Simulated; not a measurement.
# C₂H₄AlFO: one molecule under many settings

Aim: run C₂H₄AlFO under a spread of inputs, and see what each costs and gives.

Method: the settings change from run to run; program: unnamed code, Gaussian basis.

## 1. The relaxed structure

An earlier PBE0-D4 in a triple-zeta def2 set relaxation fixed the geometry.

SMILES `[OH][Al]1[CH2][CH]1F`, 9 atoms, charge 0, spin multiplicity 1.

Atoms are counted from 1 here; the program's logs count them from 0.

Bond lengths: O1–Al2 1.682 Å, O1–H6 0.956 Å, Al2–C3 1.905 Å, Al2–C4 1.908 Å, C3–C4 1.564 Å, C3–H7 1.100 Å, C3–H8 1.088 Å, C4–F5 1.379 Å, C4–H9 1.095 Å. Angles: Al2–O1–H6 125.5°, O1–Al2–C3 153.9°, O1–Al2–C4 157.2°, C3–Al2–C4 48.4°, Al2–C3–C4 65.9°, Al2–C3–H7 102.3°, Al2–C3–H8 142.6°, C4–C3–H7 109.2°, C4–C3–H8 118.8°, H7–C3–H8 109.5°, Al2–C4–C3 65.7°, Al2–C4–F5 134.9°, Al2–C4–H9 113.1°, C3–C4–F5 116.1°, C3–C4–H9 109.8°, F5–C4–H9 108.1°.

## 2. wB97X-V/cc-pVTZ

Options: charge +1, multiplicity 2.

in.yaml

```yaml
crystal:
  periodic: [false, false, false]
  atoms:
    - {symbol: O, position_ang: [-1.184988, 1.914937, -1.319154]}
    - {symbol: Al, position_ang: [-0.407656, 0.744216, -0.394774]}
    - {symbol: C, position_ang: [0.760035, -0.739839, -0.143581]}
    - {symbol: C, position_ang: [-0.061470, -0.351263, 1.129147]}
    - {symbol: F, position_ang: [-0.727673, -1.381371, 1.758913]}
    - {symbol: H, position_ang: [-0.930177, 2.186397, -2.199431]}
    - {symbol: H, position_ang: [0.235492, -1.543535, -0.680807]}
    - {symbol: H, position_ang: [1.809270, -1.004178, -0.029467]}
    - {symbol: H, position_ang: [0.595669, 0.128435, 1.862156]}
basis:
  gaussian: {orbitals: cc-pVTZ}
total_charge: 1
magnetization: {spin_polarized: true, initial_magnetization: 1}
hamiltonian: {xc: {name: wB97X-V}}
output: {forces: true}
```

Started as:

```bash
dft run in.yaml --threads 2 --pin off --events-out ev --progress --plain --max-ram 4352MiB
```

The program printed, shortened:

```text
Functional definition: wB97X-V
  name "wB97X-V"
  cite "Mardirossian & Head-Gordon, Phys. Chem. Chem. Phys. 16, 9904 (2014) doi:10.1039/C3CP54374A"
  cite "Becke, J. Chem. Phys. 107, 8554 (1997) doi:10.1063/1.475007"
  cite "Vydrov & Van Voorhis, J. Chem. Phys. 133, 244103 (2010) doi:10.1063/1.3521275"
[...]
      + integral(e_c_pw_opposite_spin*poly(b97_u_opposite, cos0, cos1)) + vv10(b, c)
1163 factors; their error is unknown
279 factors; integrals over basis functions are off by at most 1.1e-5 eV
[...]
mean field -13490.33504447 eV, -495.7606688069 hartree, gradient 3.7e-5 eV, S^2 0.756887; 2 other end points of the search recorded, 0 dependent functions left out
[...]
reference -13490.33504249 eV, -495.7606687339 hartree; 23, 22 occupied and 187, 188 virtual orbitals, 1163 factors
Total energy: -13490.33504249 eV, -495.7606687339 hartree
Atom 0 at    -1.184988     1.914937    -1.319154 Å, force     0.450072    -0.890022     0.923857 eV/Å
Atom 1 at    -0.407656     0.744216    -0.394774 Å, force    -1.146344     2.815959    -2.876029 eV/Å
Atom 2 at     0.760035    -0.739839    -0.143581 Å, force    -1.755943    -1.131031     1.917204 eV/Å
Atom 3 at    -0.061470    -0.351263     1.129147 Å, force     2.855998    -4.569885     1.497459 eV/Å
Atom 4 at    -0.727673    -1.381371     1.758913 Å, force    -0.075780     1.814283    -1.187657 eV/Å
Atom 5 at    -0.930177     2.186397    -2.199431 Å, force    -0.067136     0.213298    -0.282096 eV/Å
Atom 6 at     0.235492    -1.543535    -0.680807 Å, force    -0.106769     0.101602    -0.056558 eV/Å
Atom 7 at     1.809270    -1.004178    -0.029467 Å, force     0.337150     0.998687    -0.079064 eV/Å
Atom 8 at     0.595669     0.128435     1.862156 Å, force    -0.491249     0.647110     0.142884 eV/Å
Dipole moment:     0.508899     0.205842    -0.376368 e Å
```

It took 49 s on 2 threads of Arm Neoverse N1, shared host; peak memory 0.78 GiB.

Largest force 5.593 eV/Å, ⟨S²⟩ 0.757.

## 3. wB97X-V/def2-TZVP

Options: atoms shaken by 0.03 Å, relativity set to scalar.

in.yaml

```yaml
crystal:
  periodic: [false, false, false]
  atoms:
    - {symbol: O, position_ang: [-1.228387, 1.834492, -1.298686]}
    - {symbol: Al, position_ang: [-0.389939, 0.755174, -0.429324]}
    - {symbol: C, position_ang: [0.783171, -0.730881, -0.132764]}
    - {symbol: C, position_ang: [-0.057895, -0.404672, 1.115144]}
    - {symbol: F, position_ang: [-0.727285, -1.456253, 1.777485]}
    - {symbol: H, position_ang: [-0.920222, 2.187553, -2.151783]}
    - {symbol: H, position_ang: [0.201445, -1.545310, -0.667376]}
    - {symbol: H, position_ang: [1.862444, -1.033074, -0.050164]}
    - {symbol: H, position_ang: [0.586673, 0.128107, 1.863854]}
basis:
  gaussian: {orbitals: def2-TZVP}
hamiltonian: {xc: {name: wB97X-V}, pseudopotentials: {relativity: scalar}}
```

Same command.

The program printed, shortened:

```text
Functional definition: wB97X-V
  name "wB97X-V"
  cite "Mardirossian & Head-Gordon, Phys. Chem. Chem. Phys. 16, 9904 (2014) doi:10.1039/C3CP54374A"
  cite "Becke, J. Chem. Phys. 107, 8554 (1997) doi:10.1063/1.475007"
  cite "Vydrov & Van Voorhis, J. Chem. Phys. 133, 244103 (2010) doi:10.1063/1.3521275"
[...]
      + integral(e_c_pw_opposite_spin*poly(b97_u_opposite, cos0, cos1)) + vv10(b, c)
1102 factors; their error is unknown
279 factors; integrals over basis functions are off by at most 1.0e-5 eV
[...]
mean field -13514.18779034 eV, -496.6372410496 hartree, gradient 1.7e-5 eV, S^2 0.000000; 0 other end points of the search recorded, 0 dependent functions left out
reference -13514.18778829 eV, -496.6372409744 hartree; 23, 23 occupied and 162, 162 virtual orbitals, 1102 factors
Total energy: -13514.18778829 eV, -496.6372409744 hartree
Relativity: scalar
```

Run time: 17 s. Hardware: 2 threads of Arm Neoverse N1, shared host; peak memory 0.39 GiB.

## 4. B3LYP5/6-31++G**

This run has charge +1, multiplicity 2, density fitting with cc-pVTZ-jkfit, high accuracy.

in.yaml

```yaml
crystal:
  periodic: [false, false, false]
  atoms:
    - {symbol: O, position_ang: [-1.184988, 1.914937, -1.319154]}
    - {symbol: Al, position_ang: [-0.407656, 0.744216, -0.394774]}
    - {symbol: C, position_ang: [0.760035, -0.739839, -0.143581]}
    - {symbol: C, position_ang: [-0.061470, -0.351263, 1.129147]}
    - {symbol: F, position_ang: [-0.727673, -1.381371, 1.758913]}
    - {symbol: H, position_ang: [-0.930177, 2.186397, -2.199431]}
    - {symbol: H, position_ang: [0.235492, -1.543535, -0.680807]}
    - {symbol: H, position_ang: [1.809270, -1.004178, -0.029467]}
    - {symbol: H, position_ang: [0.595669, 0.128435, 1.862156]}
basis:
  gaussian: {orbitals: "6-31++G**", fitting: {mean_field: cc-pVTZ-jkfit}}
total_charge: 1
magnetization: {spin_polarized: true, initial_magnetization: 1}
hamiltonian: {xc: {name: B3LYP5}}
accuracy: high
output: {forces: true}
```

The command is unchanged.

The program printed, shortened:

```text
Functional definition: B3LYP5
  name "B3LYP5"
  cite "Stephens, Devlin, Chabalowski & Frisch, J. Phys. Chem. 98, 11623 (1994) doi:10.1021/j100096a001"
  cite "Becke, Phys. Rev. A 38, 3098 (1988) doi:10.1103/PhysRevA.38.3098"
  cite "Lee, Yang & Parr, Phys. Rev. B 37, 785 (1988) doi:10.1103/PhysRevB.37.785"
  cite "Vosko, Wilk & Nusair, Can. J. Phys. 58, 1200 (1980) doi:10.1139/p80-159"
[...]
557 factors; integrals over basis functions are off by at most 1.4e-1 eV
[...]
mean field -13486.75677391 eV, -495.6291697889 hartree, gradient 6.0e-8 eV, S^2 0.755295; 0 other end points of the search recorded, 0 dependent functions left out
[...]
reference -13486.75682514 eV, -495.6291716719 hartree; 23, 22 occupied and 100, 101 virtual orbitals, 557 factors
Total energy: -13486.75682514 eV, -495.6291716719 hartree
Atom 0 at    -1.184988     1.914937    -1.319154 Å, force     0.250564    -0.731731     0.927267 eV/Å
Atom 1 at    -0.407656     0.744216    -0.394774 Å, force    -1.154703     2.732117    -2.532066 eV/Å
Atom 2 at     0.760035    -0.739839    -0.143581 Å, force    -1.532411    -1.431306     1.850695 eV/Å
Atom 3 at    -0.061470    -0.351263     1.129147 Å, force     2.855924    -3.903731     1.302535 eV/Å
Atom 4 at    -0.727673    -1.381371     1.758913 Å, force    -0.304583     1.360326    -0.900766 eV/Å
Atom 5 at    -0.930177     2.186397    -2.199431 Å, force    -0.037748     0.357961    -0.589721 eV/Å
Atom 6 at     0.235492    -1.543535    -0.680807 Å, force    -0.085058     0.035219    -0.137329 eV/Å
Atom 7 at     1.809270    -1.004178    -0.029467 Å, force     0.461895     0.960497    -0.133821 eV/Å
Atom 8 at     0.595669     0.128435     1.862156 Å, force    -0.453880     0.620648     0.213207 eV/Å
Dipole moment:     0.563870     0.186842    -0.416432 e Å
```

Run time: 18 s. Hardware: 2 threads of Arm Neoverse N1, shared host; peak memory 0.32 GiB.

Largest force 5.009 eV/Å, ⟨S²⟩ 0.755.

## 5. RPBE/6-31G

Options: charge +1, multiplicity 2.

in.yaml, as its differences from that of step 4:

```diff
@@ -13,7 +13,5 @@
 basis:
-  gaussian: {orbitals: "6-31++G**", fitting: {mean_field: cc-pVTZ-jkfit}}
+  gaussian: {orbitals: 6-31G}
 total_charge: 1
 magnetization: {spin_polarized: true, initial_magnetization: 1}
-hamiltonian: {xc: {name: B3LYP5}}
-accuracy: high
-output: {forces: true}
+hamiltonian: {xc: {name: RPBE}}
```

Launched as before.

The program printed:

```text
Functional definition: RPBE
  name "RPBE"
  cite "Hammer, Hansen & Nørskov, Phys. Rev. B 59, 7413 (1999) doi:10.1103/PhysRevB.59.7413"
  cite "Perdew, Burke & Ernzerhof, Phys. Rev. Lett. 77, 3865 (1996) doi:10.1103/PhysRevLett.77.3865"
  parameter kappa = 0.804
  parameter beta = 0.06672455060314922
  exchange = rpbe_x(kappa = kappa, mu = beta*pi^2/3)
  correlation = pbe_c(beta = beta)
671 factors; integrals over basis functions are off by at most 2.9e-4 eV
mean field evaluation 1: about -13467.3575 eV, gradient 6.9e1 eV
mean field evaluation 2: about -13358.4371 eV, gradient 1.4e2 eV
mean field evaluation 4: about -13486.1331 eV, gradient 1.2e1 eV
mean field evaluation 8: about -13487.1606 eV, gradient 4.7e-1 eV
mean field evaluation 16: about -13487.1409 eV, gradient 3.4e-4 eV
mean field -13487.14086043 eV, -495.6432847084 hartree, gradient 1.5e-5 eV, S^2 0.751801; 2 other end points of the search recorded, 0 dependent functions left out
reference -13487.14090240 eV, -495.6432862507 hartree; 23, 22 occupied and 34, 35 virtual orbitals, 671 factors
Total energy: -13487.14090240 eV, -495.6432862507 hartree
```

It took 3.4 s on 2 threads of Arm Neoverse N1, shared host.

⟨S²⟩ 0.752.

## 6. HF/aug-cc-pVTZ

in.yaml, as its differences from that of step 5:

```diff
@@ -13,5 +13,3 @@
 basis:
-  gaussian: {orbitals: 6-31G}
-total_charge: 1
-magnetization: {spin_polarized: true, initial_magnetization: 1}
-hamiltonian: {xc: {name: RPBE}}
+  gaussian: {orbitals: aug-cc-pVTZ}
+hamiltonian: {xc: {name: HF}}
```

Launched as before.

The program printed:

```text
Functional definition: HF
  name "HF"
  cite "Fock, Z. Phys. 61, 126 (1930) doi:10.1007/BF01340294"
  parent pbe
  exchange = exact_x
  correlation = 0
1659 factors; their error is unknown
mean field evaluation 1: about -13446.8805 eV, gradient 5.1e1 eV
mean field evaluation 2: about -13450.5758 eV, gradient 3.1e1 eV
mean field evaluation 4: about -13452.2399 eV, gradient 1.6e0 eV
mean field evaluation 8: about -13452.2508 eV, gradient 3.4e-2 eV
mean field -13452.37584462 eV, -494.3656939421 hartree, gradient 2.0e-5 eV, S^2 0.000000; 0 other end points of the search recorded, 0 dependent functions left out
reference -13452.37584462 eV, -494.3656939421 hartree; 23, 23 occupied and 303, 303 virtual orbitals, 1659 factors
Total energy: -13452.37584462 eV, -494.3656939421 hartree
```

Wall time 7 s (2 threads of Arm Neoverse N1, shared host); peak memory 0.74 GiB.

(Continued in part 2 of 2.)
